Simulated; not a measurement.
# An interface of B2W on SiC, part 2 of 3

The task, for SiC: strain B2W to the base's plane, then build the interface, and read its line-up and energy.

DFT PBE, scalar-relativistic, plane waves, PAW. The steps go on from the part before.

### 7 Building the stack

9 atoms of B2W (001) lie on 8 atoms of SiC (001), repeated as a superlattice. The planes that meet are Si and B at one interface, C and W at the other. The film is shifted by (0, 0) of the plane's vectors.

The stack as built. Its planes from the bottom up:

```tsv
plane	atoms per cell	height over the lowest (Å)
1	C	0.00
2	Si	0.63
3	C	2.54
4	Si	3.17
5	C	5.07
6	Si	5.70
7	C	7.61
8	Si	8.24
9	B2	10.25
10	W	11.88
11	B2	13.51
12	W	15.14
13	B2	16.77
14	W	18.40
```

### 8 The interface relaxed

input.yaml reads:

```yaml
crystal:
  lattice:
    - [3.0917664073, 0.0, 0.0]
    - [-1.5458832037, 2.6775482513, 0.0]
    - [0.0, 0.0, 20.5552988952]
  atoms:
    - { symbol: C, position: [0.6666666667, 0.3333333333, 0.024324628] }
    - { symbol: Si, position: [0.3333333333, 0.6666666667, 0.0549650652] }
    - { symbol: C, position: [0.3333333333, 0.6666666667, 0.1477483059] }
    - { symbol: Si, position: [0.6666666667, 0.3333333333, 0.1783887431] }
    - { symbol: C, position: [0.6666666667, 0.3333333333, 0.2711719837] }
    - { symbol: Si, position: [0.3333333333, 0.6666666667, 0.3018124209] }
    - { symbol: C, position: [0.3333333333, 0.6666666667, 0.3945956616] }
    - { symbol: Si, position: [0.6666666667, 0.3333333333, 0.4252360987] }
    - { symbol: B, position: [0.6666666667, 0.3333333333, 0.5230211035] }
    - { symbol: B, position: [1.0, 0.0, 0.5230211035] }
    - { symbol: W, position: [0.3333333333, -0.3333333333, 0.6022653298] }
    - { symbol: B, position: [0.6666666667, 0.3333333333, 0.681509556] }
    - { symbol: B, position: [1.0, 0.0, 0.681509556] }
    - { symbol: W, position: [0.3333333333, -0.3333333333, 0.7607537823] }
    - { symbol: B, position: [0.6666666667, 0.3333333333, 0.8399980086] }
    - { symbol: B, position: [1.0, 0.0, 0.8399980086] }
    - { symbol: W, position: [0.3333333333, -0.3333333333, 0.9192422349] }
basis:
  ecutwfc: 420
kpoints:
  mp_grid: { grid: [12, 12, 2] }
hamiltonian:
  xc: pbe
scf:
  occupations: { method: gaussian, width: 0.1 }
output:
  forces: true
  stress: true
  eigenvalues: true
  populations: true
  write_density: true
  write_potential: true
  elf: true
  volumetric_format: npy
relax:
  adjacent_minimum: "off"
  f_tol: 0.02
  max_steps: 70
  cell: { fix: [a, b, gamma, alpha, beta], stress_tol: 0.15 }
```

The run is started by

```console
dft run input.yaml --threads 2 --pin off --max-ram 5120MiB --backend cpu --events-out ev --progress --plain --runs-dir out
```

Output:

```text
Warning: RAYON_NUM_THREADS=2 ignored (pool sized by the plan → 2); use --threads N
Engine: dft, x86_64-unknown-linux-gnu
Pseudopotentials: kind: paw
Pseudopotential: C, paw, valence charge 4, recommended cutoff 420 eV (normal), C.paw
Pseudopotential: Si, paw, valence charge 4, recommended cutoff 420 eV (normal), Si.paw
Pseudopotential: B, paw, valence charge 3, recommended cutoff 420 eV (normal), B.paw
Pseudopotential: W, paw, valence charge 14, recommended cutoff 420 eV (normal), W.paw
Functional definition: PBE
  parameter kappa = 0.804
  parameter beta = 0.06672455060314922
  exchange = pbe_x(kappa = kappa, mu = beta*pi^2/3)
  correlation = pbe_c(beta = beta)
Crystal: 17 atoms, lattice volume = 170.164 Å³
Basis set: ecut = 420 eV, 3297 PW (Γ), exchange–correlation on 48×48×288 points (8 copies of the dense FFT grid, shifted against one another)
Bands: 63, of which v1, the nominal top of the filled ones, is band 46 counted from 1 (45 counted from 0)
Symmetry: 6 space group operations
Space group: P3m1 (ITA 156), of the structure as read, at distance tolerance 5.5e-5 Å
k-points: 38 of 288 (time reversal used)
Non-local potential: C, projectors of the file, l = 0: 2, l = 1: 2, l = 2: 1
Non-local potential: Si, projectors of the file, l = 0: 2, l = 1: 2, l = 2: 2
Non-local potential: B, projectors of the file, l = 0: 2, l = 1: 2, l = 2: 1
Non-local potential: W, projectors of the file, l = 0: 3, l = 1: 2, l = 2: 2, l = 3: 1
PAW form: soft (Blöchl's): semilocal exchange-correlation on the pseudo side does not see the compensation charge
PAW one-centre angular grid: C, 110 points (default); XC on 64 Gauss nodes
PAW one-centre angular grid: Si, 110 points (default); XC on 64 Gauss nodes
PAW one-centre angular grid: B, 110 points (default); XC on 64 Gauss nodes
PAW one-centre angular grid: W, 590 points (default); XC on 64 Gauss nodes
Initial density: superposition of atomic densities (neutral atoms: chi_scale 0, normalization atom), corrected by the library's trained network
Initial wavefunctions: pseudopotential atomic-orbital guess
Functional: x = pbe(κ = 0.804, μ = 0.2195149727645171), c = pbe(β = 0.06672455060314922)
SCF iter   1: F=—  HF=-35637.477091 eV  |F-HF|=—  |Δ(HF+E_count)|=         —  Δρ=1.86e-2  dr2=1.76e1  ethr=1.77e-3  ⟨swp⟩=6.6  Hψ=10473  notcnv=0  defer=51
preconditioner: auto → Kerker (q_TF=auto, 2.463 Å⁻¹)  [metal: Δε(μ)=0.016 eV  Ē_g=9.448 eV  σ=0.100 eV  W_gap=0.09  n_scr=46 (ndim 8)  ℏωp=23.5 eV  f_vac=0.000  D(μ)=5.87/eV (n_scr^D=46)]
SCF iter   2: F=—  HF=-35637.314905 eV  |F-HF|=—  |Δ(HF+E_count)|=   1.62e-1  Δρ=9.79e-3  dr2=6.40e0  ethr=1.77e-3  ⟨swp⟩=1.0  Hψ=2774  notcnv=0  defer=56
SCF iter   3: F=—  HF=-35637.227038 eV  |F-HF|=—  |Δ(HF+E_count)|=   8.79e-2  Δρ=2.00e-3  dr2=1.08e-1  ethr=1.77e-3  ⟨swp⟩=1.2  Hψ=2042  notcnv=0  defer=56
SCF iter   4: F=—  HF=-35637.222316 eV  |F-HF|=—  |Δ(HF+E_count)|=   4.72e-3  Δρ=6.67e-4  dr2=4.16e-2  ethr=1.17e-4  ⟨swp⟩=1.0  Hψ=2355  notcnv=0  defer=127
SCF iter   5: F=—  HF=-35637.220846 eV  |F-HF|=—  |Δ(HF+E_count)|=   1.47e-3  Δρ=4.20e-4  dr2=1.87e-2  ethr=4.52e-5  ⟨swp⟩=1.0  Hψ=2088  notcnv=0  defer=136
SCF iter   6: F=—  HF=-35637.219479 eV  |F-HF|=—  |Δ(HF+E_count)|=   1.37e-3  Δρ=2.48e-4  dr2=4.06e-3  ethr=2.03e-5  ⟨swp⟩=1.6  Hψ=2180  notcnv=0  defer=141
SCF iter   7: F=—  HF=-35637.219136 eV  |F-HF|=—  |Δ(HF+E_count)|=   3.43e-4  Δρ=1.14e-4  dr2=3.02e-4  ethr=4.41e-6  ⟨swp⟩=1.8  Hψ=2516  notcnv=0  defer=162
SCF iter   8: F=—  HF=-35637.219120 eV  |F-HF|=—  |Δ(HF+E_count)|=   1.58e-5  Δρ=4.22e-5  dr2=6.89e-5  ethr=3.28e-7  ⟨swp⟩=1.9  Hψ=2312  notcnv=0  defer=171
SCF iter   9: F=—  HF=-35637.219259 eV  |F-HF|=—  |Δ(HF+E_count)|=   1.39e-4  Δρ=1.82e-5  dr2=1.29e-5  ethr=7.49e-8  ⟨swp⟩=1.9  Hψ=2286  notcnv=0  defer=179
SCF iter  10: F=—  HF=-35637.219258 eV  |F-HF|=—  |Δ(HF+E_count)|=   1.02e-6  Δρ=7.58e-6  dr2=1.32e-6  ethr=1.41e-8  ⟨swp⟩=2.0  Hψ=2334  notcnv=0  defer=179
SCF iter  11: F=—  HF=-35637.219258 eV  |F-HF|=—  |Δ(HF+E_count)|=   1.18e-7  Δρ=3.48e-6  dr2=2.31e-7  ethr=1.44e-9  ⟨swp⟩=2.0  Hψ=2567  notcnv=0  defer=179
SCF iter  12: F=-35637.219258 eV  HF=-35637.219258 eV  |F-HF|=1.46e-8  |Δ(HF+E_count)|=   3.81e-8  Δρ=1.43e-6  dr2=1.79e-8  ethr=1.09e-10  ⟨swp⟩=17.1  Hψ=17467  notcnv=0
SCF 1 converged in 12 iterations: F = -35637.219258 eV  dr2 = 1.79e-8
relax step   1: F+E_penalty+E_count = -35637.21925821 eV  Δ(F+E_penalty+E_count) = +0.000e0 eV  max|allowed force component| = 1.100e0 eV/Å  Δτ_max = 0.0000 Å  P = -7.278 GPa  Ω = 170.164 Å³  fix = [a, b, alpha, beta, gamma]  reactions: a -8.690, b -8.690 GPa  (12 SCF iters, dr2 threshold 1.00e-7 eV, accepted)
[... from here on, the SCF cycles and remarks between the steps are left out ...]
relax step   2: F+E_penalty+E_count = -35637.57728938 eV  Δ(F+E_penalty+E_count) = -3.580e-1 eV  max|allowed force component| = 1.296e0 eV/Å  Δτ_max = 0.1978 Å  P = -3.471 GPa  Ω = 166.980 Å³  energy of the carried Pulay correction = +4.953e-3 eV  fix = [a, b, alpha, beta, gamma]  reactions: a -6.232, b -6.232 GPa  (10 SCF iters, dr2 threshold 1.70e-6 eV, accepted)
relax step   3: F+E_penalty+E_count = -35637.66926221 eV  Δ(F+E_penalty+E_count) = -9.197e-2 eV  max|allowed force component| = 4.332e-1 eV/Å  Δτ_max = 0.0663 Å  P = -3.889 GPa  Ω = 167.833 Å³  energy of the carried Pulay correction = +3.617e-3 eV  fix = [a, b, alpha, beta, gamma]  reactions: a -5.185, b -5.185 GPa  (8 SCF iters, dr2 threshold 1.70e-6 eV, accepted)
relax step   4: F+E_penalty+E_count = -35637.67613534 eV  Δ(F+E_penalty+E_count) = -6.873e-3 eV  max|allowed force component| = 2.093e-1 eV/Å  Δτ_max = 0.0555 Å  P = -2.136 GPa  Ω = 167.187 Å³  energy of the carried Pulay correction = +4.627e-3 eV  fix = [a, b, alpha, beta, gamma]  reactions: a -3.599, b -3.599 GPa  (9 SCF iters, dr2 threshold 1.70e-6 eV, accepted)
relax step   5: F+E_penalty+E_count = -35637.68263493 eV  Δ(F+E_penalty+E_count) = -6.500e-3 eV  max|allowed force component| = 4.394e-2 eV/Å  Δτ_max = 0.0303 Å  P = -2.993 GPa  Ω = 167.500 Å³  energy of the carried Pulay correction = +4.137e-3 eV  fix = [a, b, alpha, beta, gamma]  reactions: a -4.346, b -4.346 GPa  (8 SCF iters, dr2 threshold 1.70e-6 eV, accepted)
relax step   6: F+E_penalty+E_count = -35637.68306636 eV  Δ(F+E_penalty+E_count) = -4.314e-4 eV  max|allowed force component| = 2.456e-2 eV/Å  Δτ_max = 0.0054 Å  P = -2.821 GPa  Ω = 167.428 Å³  energy of the carried Pulay correction = +4.250e-3 eV  fix = [a, b, alpha, beta, gamma]  reactions: a -4.234, b -4.234 GPa  (6 SCF iters, dr2 threshold 2.07e-7 eV, accepted)
relax step   7: F+E_penalty+E_count = -35637.68312323 eV  Δ(F+E_penalty+E_count) = -5.688e-5 eV  max|allowed force component| = 7.650e-3 eV/Å  Δτ_max = 0.0027 Å  P = -2.832 GPa  Ω = 167.418 Å³  energy of the carried Pulay correction = +4.264e-3 eV  fix = [a, b, alpha, beta, gamma]  reactions: a -4.243, b -4.243 GPa  (6 SCF iters, accepted)
relax step   8: F+E_penalty+E_count = -35637.67941382 eV  Δ(F+E_penalty+E_count) = +3.709e-3 eV  max|allowed force component| = 7.341e-3 eV/Å  Δτ_max = 0.0000 Å  P = -2.863 GPa  Ω = 167.418 Å³  fix = [a, b, alpha, beta, gamma]  reactions: a -4.256, b -4.256 GPa  stress off target by 7.52e-2 GPa on what of the cell is left free  SCF on the basis re-selected at this cell (its energy is not comparable with the rows above)  (6 SCF iters)
basis re-selected at this cell: Δ(F+E_penalty+E_count) = +3.709e-3 eV, ΔP = -0.031 GPa vs the last step (what re-selecting the basis moved, of the pressure what is left beyond the Pulay correction that the steps carried, after the strain that the cell walked since its last selection, with what the two solves' SCF thresholds leave and, on support functions, any second-order correction that the steps lacked; it is no measure of the basis error at this ecutwfc). This SCF's stress stands 7.52e-2 GPa from its target on what of the cell is left free (relax.cell.stress_tol is 1.50e-1 GPa) and its largest allowed force component is 7.34e-3 eV/Å (relax.f_tol is 2.00e-2 eV/Å): within both
SCF converged after 6 iterations
Free energy (F): -35637.679414 eV
Harris-Foulkes:  -35637.679414 eV  (|F-HF|=7.28e-12)
Internal energy: -35637.659684 eV  (E = F + TS)
E sigma→0 (E₀):  -35637.669549 eV
Entropy (-TS):   -0.019730 eV (-1.161 meV/atom)
Fermi energy:    14.830908 eV
--- Per-component energies (eV) ---
  E_band       = -243.714974
  E_kinetic    = 2196.301616
  E_local      = -12808.515107  (includes V_loc(G=0)·N_el)
  E_nonlocal   = 273.694222
  E_hartree    = 5955.596080
  E_xc         = -1418.906498
  E_vxc        = -1387.312158  (∫ρ·V_xc dr)
  E_paw        = -28607.794873  (= ΣΔE_a)
  E_vpaw       = -429.075484  (= ΣTr[D̂ρ^β])
  E_aug_tail   = -0.000141  (compensation charges beyond the density's cutoff)
  E_ewald      = -1228.034982
  E_smearing   = -0.019730  (= −TS)
  E_closure    = -0.000000  (closes the sum)
  Σ components = -35637.679414   (vs F -35637.679414, Δ=0.00e0)
--- Forces (eV/Å), atoms counted from 1 ---
  atom   1  C      0.00000000    -0.00000000     0.00366548
  atom   2  Si    -0.00000000     0.00000000    -0.00425412
  atom   3  C     -0.00000000     0.00000000     0.00010785
  atom   4  Si     0.00000000    -0.00000000     0.00358762
  atom   5  C      0.00000000    -0.00000000    -0.00653339
  atom   6  Si    -0.00000000     0.00000000     0.00582366
  atom   7  C     -0.00000000     0.00000000    -0.00144751
  atom   8  Si     0.00000000    -0.00000000     0.00371490
  atom   9  B     -0.00000000     0.00000000    -0.00734150
  atom  10  B      0.00000000    -0.00000000     0.00043124
  atom  11  W      0.00000000     0.00000000     0.00259213
  atom  12  B     -0.00000000     0.00000000     0.00249288
  atom  13  B      0.00000000    -0.00000000    -0.00238722
  atom  14  W     -0.00000000     0.00000000     0.00281687
  atom  15  B     -0.00000000     0.00000000     0.00258216
  atom  16  B      0.00000000    -0.00000000    -0.00282832
  atom  17  W      0.00000000    -0.00000000    -0.00302388
  max |Σ_I F_I| component: 1.14e-6 eV/Å
--- Stress (GPa, compression-positive) ---
       -4.256179      -0.000000       0.000000
       -0.000000      -4.256179      -0.000000
        0.000000      -0.000000      -0.075187
  P = ⅓ Tr σ = -2.8625 GPa (-28.625 kbar)
--- Band table (eV; the first three rows and the last of 38) ---
  k-point 0: bands = ["-60.3626", "-60.1946", "-59.8772", "-24.9333", "-24.5595", "-24.4131", "-24.4131", "-24.3259", "-24.2876", "-24.2876", "-23.9479", "-23.9479", "-1.5317", "-0.8840", "-0.7005", "0.0881", "0.5073", "1.2677", "2.4231", "4.9431", "5.6727", "7.1808", "7.7596", "9.3442", "9.4397", "9.4397", "10.1075", "10.3176", "10.3176", "11.7526", "11.9108", "11.9108", "12.1927", "12.1927", "12.4970", "12.4970", "12.8117", "12.8117", "12.9332", "13.1780", "13.1780", "13.4595", "13.6233", "13.6233", "13.6959", "13.6959", "14.1762", "14.1762", "14.9144", "15.2057", "15.2057", "16.0388", "16.0388", "17.3513", "17.3513", "18.4696", "18.5698", "18.7515", "18.9427", "19.5055", "19.6535", "19.8359", "19.8805"]
[... 3 lines left out ...]
--- Relaxed structure (7 steps of the walk, 7 accepted, 1 SCFs on fresh bases) ---
  F+E_penalty+E_count = -35637.67941382 eV   max|allowed force component| = 7.341e-3 eV/Å   (the final SCF, on the basis selected at the relaxed cell)
  cell:  # Å, volume = 167.4184 Å³
    - [3.091766407306267, 2.8867517523315886e-11, 2.953090034759715e-82]
    - [-1.5458832036781336, 2.677548251280139, -5.906180070037855e-82]
    - [1.9633322940070072e-81, -3.400591285685557e-81, 20.223639325703402]
  atoms:
    - { symbol: C, position: [0.6666666666666665, 0.33333333333333326, 0.0126383075106815] }
    - { symbol: Si, position: [0.3333333333333332, 0.6666666666666667, 0.047358745159999945] }
    - { symbol: C, position: [0.3333333333333332, 0.6666666666666667, 0.1412008063172378] }
    - { symbol: Si, position: [0.6666666666666665, 0.33333333333333326, 0.17284249353403633] }
    - { symbol: C, position: [0.6666666666666665, 0.33333333333333326, 0.266531448696143] }
    - { symbol: Si, position: [0.3333333333333332, 0.6666666666666667, 0.2983784630291185] }
    - { symbol: C, position: [0.3333333333333332, 0.6666666666666667, 0.39208129749143694] }
    - { symbol: Si, position: [0.6666666666666665, 0.33333333333333326, 0.42385377834605653] }
    - { symbol: B, position: [0.6666666666666665, 0.33333333333333326, 0.524676029284971] }
    - { symbol: B, position: [0.9999999999999999, 1.890706053381338e-18, 0.5307056442335473] }
    - { symbol: W, position: [0.3333333333333333, -0.3333333333333334, 0.6109906675499012] }
    - { symbol: B, position: [0.6666666666666665, 0.33333333333333326, 0.6864826669147673] }
    - { symbol: B, position: [0.9999999999999999, 1.4879488679139239e-18, 0.687557140009973] }
    - { symbol: W, position: [0.3333333333333333, -0.3333333333333334, 0.7655379213029438] }
    - { symbol: B, position: [0.6666666666666665, 0.33333333333333326, 0.8469578005156617] }
    - { symbol: B, position: [0.9999999999999999, 1.2609252374622943e-18, 0.8451228831664346] }
    - { symbol: W, position: [0.3333333333333333, -0.3333333333333334, 0.9166454972370889] }
--- Löwdin populations: 17 sites ---
  site symbol       q [e]
     0      C      4.8870
     1     Si      3.0285
     2      C      4.9848
     3     Si      2.9381
     4      C      4.9833
     5     Si      2.9337
     6      C      4.9699
     7     Si      2.9250
     8      B      3.4315
     9      B      3.2840
    10      W     13.1309
    11      B      3.3629
    12      B      3.3690
    13      W     13.1988
    14      B      3.3392
    15      B      3.3875
    16      W     13.2998
  spilling = 0.005937 (of n_electrons = 92.000000)
```

Wall time 1.9 min (2 threads of Intel Xeon 6975P-C (Granite Rapids), shared host); peak memory 0.73 GiB.

Step by step:

| step | E - E(step 1) (eV/cell) | largest force component (eV/Å) | pressure (GPa) | volume (Å³) |
| --- | --- | --- | --- | --- |
| 1 | 0.0000 | 1.1000 | -7.28 | 170.16 |
| 2 | -0.3580 | 1.2959 | -3.47 | 166.98 |
| 3 | -0.4500 | 0.4332 | -3.89 | 167.83 |
| 4 | -0.4569 | 0.2093 | -2.14 | 167.19 |
| 5 | -0.4634 | 0.0439 | -2.99 | 167.50 |
| 6 | -0.4638 | 0.0246 | -2.82 | 167.43 |
| 7 | -0.4639 | 0.0076 | -2.83 | 167.42 |
| 8 | -0.4602 | 0.0073 | -2.86 | 167.42 |

Step 1 is the start. Step 8 repeats the geometry before it on a plane-wave basis chosen anew for that cell, so its energy need not be comparable with the rows above.

|  | before | after | change |
| --- | --- | --- | --- |
| a (Å) | 3.092 | 3.092 | 0.0 % |
| b (Å) | 3.092 | 3.092 | 0.0 % |
| c (Å) | 20.555 | 20.224 | -1.6 % |
| volume (Å³/atom) | 10.01 | 9.85 | -1.6 % |
| shortest distance (Å) | 1.785 | 1.785 | 0.0 % |
| space group (0.01 Å) | P3m1 | P3m1 | same |

Forces and stress were held to the start's 6 operations: a distortion of lower symmetry was not tested.

Plane-averaged electrostatic potential energy of an electron across the stack, counted from the Fermi level:

z (Å), V (eV) and a bar:
```
     0.00      -7.91 ##################
     0.28     -13.20 ##########
     0.84     -15.21 #######
     1.12     -13.37 ##########
     1.69      -3.34 #########################
     1.97      -0.51 #############################
     2.53      -6.47 ####################
     2.81     -12.77 ###########
     3.37     -15.84 ######
     3.65     -13.54 ##########
     3.93      -9.06 ################
     4.49      -0.41 #############################
     4.78      -1.01 ############################
     5.34     -12.34 ###########
     5.62     -15.98 ######
     6.18     -13.40 ##########
     6.46      -9.03 ################
     7.02      -0.22 #############################
     7.30      -0.66 #############################
     7.86     -11.88 ############
     8.15     -15.67 ######
     8.43     -15.36 #######
     8.99      -8.82 #################
     9.27      -3.13 #########################
     9.83       0.18 ##############################
    10.11      -4.07 ########################
    10.67     -16.31 #####
    10.95     -13.29 ##########
    11.52      -6.86 ####################
    11.80     -12.14 ############
    12.08     -17.67 ###
    12.64     -17.81 ###
    12.92     -12.83 ###########
    13.48     -12.38 ###########
    13.76     -17.87 ###
    14.33     -11.74 ############
    14.61      -8.28 #################
    15.17     -17.37 ####
    15.45     -20.00 
    16.01     -13.25 ##########
    16.29      -8.33 #################
    16.57      -9.19 ################
    17.13     -18.66 ##
    17.41     -15.23 #######
    17.98     -13.13 ##########
    18.26     -17.62 ####
    18.82     -17.19 ####
    19.10     -11.30 #############
    19.66      -1.40 ############################
    19.94      -2.61 ##########################
```

By site:

```tsv
atom	Löwdin electrons
C1	4.89
Si2	3.03
C3	4.98
Si4	2.94
C5	4.98
Si6	2.93
C7	4.97
Si8	2.92
B9	3.43
B10	3.28
W11	13.13
B12	3.36
B13	3.37
W14	13.20
B15	3.34
B16	3.39
W17	13.30
```

The Löwdin counts miss 0.55 of the 92 electrons, which the atomic orbitals do not span, so they are no charges.

Density in a lattice plane of the grid's cell (edges 3.09 and 20.22 Å, at 0.333 of the third edge), which holds C and Si and B.

Ten even steps from ' ' (0.10 e/Å³) to '@' (1.72 e/Å³):
```
......      
::==--......
::::::==..--
..::::......
::==::......
::::::--::--
::::::::::::
::++--..  ..
::..::::--::
..  ..--==--
      ......
::::::::  ..
            
......--==--
..  ..**@@**
      ..::..
::::::::  ..
            
......::--::
..  ..**@@**
```
Columns run along the first of these edges and rows up along the second, over one cell in 6 and 20 even steps from the bottom left corner. Atoms in the plane (fractional): C at (0.67, 0.01), Si at (0.67, 0.17), C at (0.67, 0.27), Si at (0.67, 0.42), B at (0.67, 0.52), B at (0.67, 0.69), B at (0.67, 0.85).

ELF in the same plane.

Ten even steps from ' ' (0.00) to '@' (0.79):
```
::::::--++--
::----==**++
%%**%%++  ++
------**##**
::------==--
##**##**..**
==--==######
::==--::----
%%**%%##--##
##++##%%##%%
--::--++##++
@@%%@@##..**
--**--..  ..
%%==%%@@%%@@
##::##@@++%%
--::--**##**
@@%%@@##..**
--++--..  ..
%%==%%@@%%@@
##--##@@::%%
```
Columns run along the first of these edges and rows up along the second, over one cell in 6 and 20 even steps from the bottom left corner. Atoms in the plane (fractional): C at (0.67, 0.01), Si at (0.67, 0.17), C at (0.67, 0.27), Si at (0.67, 0.42), B at (0.67, 0.52), B at (0.67, 0.69), B at (0.67, 0.85).

Both are smooth fields of the valence electrons: close to the nuclei they are not physical.

Maxima of ELF outside the ion cores: 0.93 on the C–Si line, 0.9 Å from C; 0.92 on the Si–B line, 1.0 Å from Si.

The plane's vectors are held, so a pressure remains.

### 9 What the interface gives

```tsv
quantity	value
distance across the interface (one of the two)	2.04 Å
slope of the mean potential in base and film	+0.100, -0.099 eV/Å
excess energy, both interfaces	2.94 J/m²
```

### 10 Building the stack

9 atoms of B2W (001) lie on 8 atoms of SiC (001), repeated as a superlattice. The planes that meet are Si and B at one interface, C and W at the other. The film is shifted by (0.5, 0.5) of the plane's vectors.

The stack as built. Its planes from the bottom up:

```tsv
plane	atoms per cell	height over the lowest (Å)
1	C	0.00
2	Si	0.63
3	C	2.54
4	Si	3.17
5	C	5.07
6	Si	5.70
7	C	7.61
8	Si	8.24
9	B2	10.04
10	W	11.67
11	B2	13.30
12	W	14.93
13	B2	16.56
14	W	18.19
```

(Continued in part 3 of 3.)
